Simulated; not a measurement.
Debugging a convergence test of the k-point mesh of Na₃Ca, space group Pm-3m (the Python package of the program (0.2.0)).

`kconv_na3ca.py`
```python
"""k-point test for Na3Ca."""

import dft
import matplotlib.pyplot as plt

na3ca = (
    dft.Lattice.of((5.354626, 0.0, 0.0), (0.0, 5.354626, 0.0), (0.0, 0.0, 5.354626))
    .atom("Na", (0.0, 0.5, 0.5))
    .atom("Na", (0.5, 0.0, 0.5))
    .atom("Na", (0.5, 0.5, 0.0))
    .atom("Ca", (0.0, 0.0, 0.0))
)

calc = (
    na3ca.calculation()
    .occupations("methfessel_paxton", width=0.1)
    .basis(420)
    .functional(dft.Functional.PBESOL)
    .mixing("anderson", beta=0.001, ndim=1)
    .scf(max_iterations=85)
)

rows = []
for value in [(2, 2, 2), (3, 3, 3), (4, 4, 4), (5, 5, 5)]:
    r = calc.kpoints(mesh=value).run(threads=1).report
    rows.append((value, r["free_energy_ev"] / len(r["lattice"]["sites"]), r["n_iterations"], r["n_kpoints"]))

print("        mesh   F/atom (eV)    iterations      k-points")
for row in rows:
    print(f"{str(row[0]):>12s}  {row[1]:12.5f}  {row[2]:12d}  {row[3]:12d}")

# differences from the last row
for row in rows[:-1]:
    shift = 1000 * (row[1] - rows[-1][1])
    print(f"{row[0]}: {shift:+.2f} meV/atom" + ("  (within 5 meV)" if abs(shift) < 5 else ""))
plt.figure(figsize=(4.5, 3))
plt.plot([str(row[0]) for row in rows], [1000 * (row[1] - rows[-1][1]) for row in rows], "o-")
plt.xlabel("mesh")
plt.ylabel("F - F(last) (meV/atom)")
plt.tight_layout()
plt.savefig("kconv.png", dpi=100)
```

Output of `python kconv_na3ca.py`:
```text
Traceback (most recent call last):
  File "kconv_na3ca.py", line 25, in <module>
    r = calc.kpoints(mesh=value).run(threads=1).report
        ~~~~~~~~~~~~~~~~~~~~~~~~~~~~^^^^^^^^^^^
  ...
dft.NonConvergedError: did not converge after 85 iterations: dr2 = 1.80e-2 (threshold 1.00e-7), under the density mixer `anderson`; raise `scf.max_iter`, which need not help a stalled SCF, or adjust the mixing (`scf.mixing`) or, under a smearing, its width (`scf.occupations.width`, in either direction: another width is another result); this SCF holds its density and magnetisation to the symmetry operations that it keeps, and cannot end on a state that breaks one of them: if the state sought breaks one, re-run with `crystal.symmetry.detect: false`, without `crystal.symmetry.time_reversal: true`, on a non-collinear deck whose state breaks time reversal, with `crystal.symmetry.time_reversal: false` beside it (there exact exchange or a DFT+U term alone can polarise the run; a magnetic state wants starting moments), where the deck allows it (that run may end on another state, and need not converge either)
```
(Library frames cut from the traceback.)

Why does it end like this?

The fault: the mixing step is far too small. The change:

```diff
--- before
+++ after
@@ -18,3 +18,2 @@
     .functional(dft.Functional.PBESOL)
-    .mixing("anderson", beta=0.001, ndim=1)
     .scf(max_iterations=85)
```

With that change:

Running `python kconv_na3ca.py` prints:
```text
        mesh   F/atom (eV)    iterations      k-points
   (2, 2, 2)   -1555.33288             6             4
   (3, 3, 3)   -1555.23875             6             4
   (4, 4, 4)   -1555.25808             6            10
   (5, 5, 5)   -1555.25049             7            10
(2, 2, 2): -82.40 meV/atom
(3, 3, 3): +11.74 meV/atom
(4, 4, 4): -7.60 meV/atom
```

Caveats:
- This cell is a computed structure, which may not be the phase found in nature.
- Shifts are counted from the finest mesh, which is itself no proven limit.
- It ran for 6.2 s on 1 thread of Arm Neoverse V1, with other jobs on the host, peak memory 0.42 GiB.
